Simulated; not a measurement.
**W on Al (100)**

Aim: for Al, compare the adsorption sites of W.

Computed with an electronic-structure code (DFT PBE+D3(BJ), scalar-relativistic, plane waves, PAW, unless a step's input says otherwise).

1 further run of the same task is left out (set aside as unsound or not needed).

## Step 1: The starting structure

Symmetry: P4mm, No. 99, tetragonal system. Conventional cell: a = 2.816 Å, b = 2.816 Å, c = 22.974 Å, α = 90.00°, β = 90.00°, γ = 90.00°. Al (site symmetry 4mm) has 8 Al at 2.82 Å as nearest neighbours. Around Al (site symmetry 4mm) lie 12 Al at 2.82 to 2.88 Å. Around Al (site symmetry 4mm) lie 8 Al at 2.82 to 2.87 Å.

As a file:

```cif
data_structure
_symmetry_space_group_name_H-M 'P4mm'
_symmetry_Int_Tables_number 99
_cell_length_a 2.8162
_cell_length_b 2.8162
_cell_length_c 22.9741
_cell_angle_alpha 90.000
_cell_angle_beta 90.000
_cell_angle_gamma 90.000
_cell_volume 182.21
loop_
_atom_site_label
_atom_site_type_symbol
_atom_site_symmetry_multiplicity
_atom_site_Wyckoff_symbol
_atom_site_fract_x
_atom_site_fract_y
_atom_site_fract_z
_atom_site_occupancy
Al1 Al 1 b 0.50000 0.50000 0.63002 1
Al2 Al 1 a 0.00000 0.00000 0.54334 1
Al3 Al 1 b 0.50000 0.50000 0.45304 1
Al4 Al 1 a 0.00000 0.00000 0.36321 1
```

Planes are indexed in the bulk's conventional cell (Fm-3m (No. 225)), a = 3.983 Å, b = 3.983 Å, c = 3.983 Å, α = 90.00°, β = 90.00°, γ = 90.00°.

It is a (100) slab, 6.0 Å thick as cut, with 17 Å of vacuum, in a 2×2 surface cell; its outer planes are Al (top) and Al (bottom). An earlier relaxation, lower half held, gave -8600.1290 eV, work function 4.29 eV (top face), 4.31 eV (bottom face).

## Step 2: W at the top (Al) site

With the adsorbate the run is spin-polarised.

The input, input.yaml:

```yaml
crystal:
  lattice:
    - [5.6324246428, 0.0, 0.0]
    - [0.0, 5.6324246428, 0.0]
    - [0.0, 0.0, 24.9740884892]
  atoms:
    - { symbol: Al, position: [0.25, 0.25, 0.3403527622] }
    - { symbol: Al, position: [0.25, 0.75, 0.3403527622] }
    - { symbol: Al, position: [0.75, 0.25, 0.3403527622] }
    - { symbol: Al, position: [0.75, 0.75, 0.3403527622] }
    - { symbol: Al, position: [0.5, 0.5, 0.4200899198] }
    - { symbol: Al, position: [0.5, 0.0, 0.4200899198] }
    - { symbol: Al, position: [0.0, 0.5, 0.4200899198] }
    - { symbol: Al, position: [0.0, 0.0, 0.4200899198] }
    - { symbol: Al, position: [0.75, 0.75, 0.5031613069] }
    - { symbol: Al, position: [0.75, 0.25, 0.5031613069] }
    - { symbol: Al, position: [0.25, 0.75, 0.5031613069] }
    - { symbol: Al, position: [0.25, 0.25, 0.5031613069] }
    - { symbol: Al, position: [0.0, 0.0, 0.5857962811] }
    - { symbol: Al, position: [0.0, 0.5, 0.5857962811] }
    - { symbol: Al, position: [0.5, 0.0, 0.5857962811] }
    - { symbol: Al, position: [0.5, 0.5, 0.5857962811] }
    - { symbol: W, position: [0.0, 0.0, 0.6995141452], spin: 4.0 }
basis:
  ecutwfc: 420
kpoints:
  mp_grid: { grid: [5, 5, 1] }
hamiltonian:
  xc: pbe
  dispersion: d3bj
scf:
  occupations: { method: gaussian, width: 0.1 }
output:
  forces: true
  eigenvalues: true
  populations: true
  write_density: true
  write_potential: true
  elf: true
  volumetric_format: npy
magnetization:
  spin_polarized: true
relax:
  adjacent_minimum: "off"
  f_tol: 0.03
  max_steps: 70
  constraints: [{ sites: [0, 1, 2, 3, 4, 5, 6, 7] }]
efield:
  axis: 3
  dipole_correction: true
  ramp_width: 0.04
```

Launch:

```console
$ dft run input.yaml --threads 2 --pin off --max-ram 5120MiB --backend cpu --events-out ev --progress --plain --runs-dir out
```

Further runs follow: start: W, bridge (Al-Al); start: W, hollow over Al.

Before running it: what results should come out? Wanted: W: lowest end.

As calculated:

```
     quantity                                                                 value
W: lowest end  E_ads -5.27 eV, from the hollow over Al start, 4 bonded, 1.33 Å high
```

What this shows: The strongest binding of W is 5.27 eV, a strong chemical bond when counted from the free atom, not from the element's molecule or solid; the ends span 1.69 eV. It lowers the work function by 0.85 eV, as a dipole layer with its positive end outwards does. A start on a symmetric site keeps its symmetry, so an end may be a saddle point and not a minimum. Spin-orbit coupling is left out for W. The log warns that the dispersion term switches its coefficients with the atoms' coordination near these geometries, so kinks or extra dips may come from it and not from the bonding.

Wall times, where recorded: PBE+D3(BJ) cell relaxation, 2.6 s on 2 threads of Intel Xeon 6975P-C (Granite Rapids); PBE+D3(BJ) relaxation (3 runs, 17 atoms), 6.4 to 8 min each on 2 threads of Arm Neoverse V2. This isn't a like-for-like benchmark. The hosts were shared, and the program was a development build.
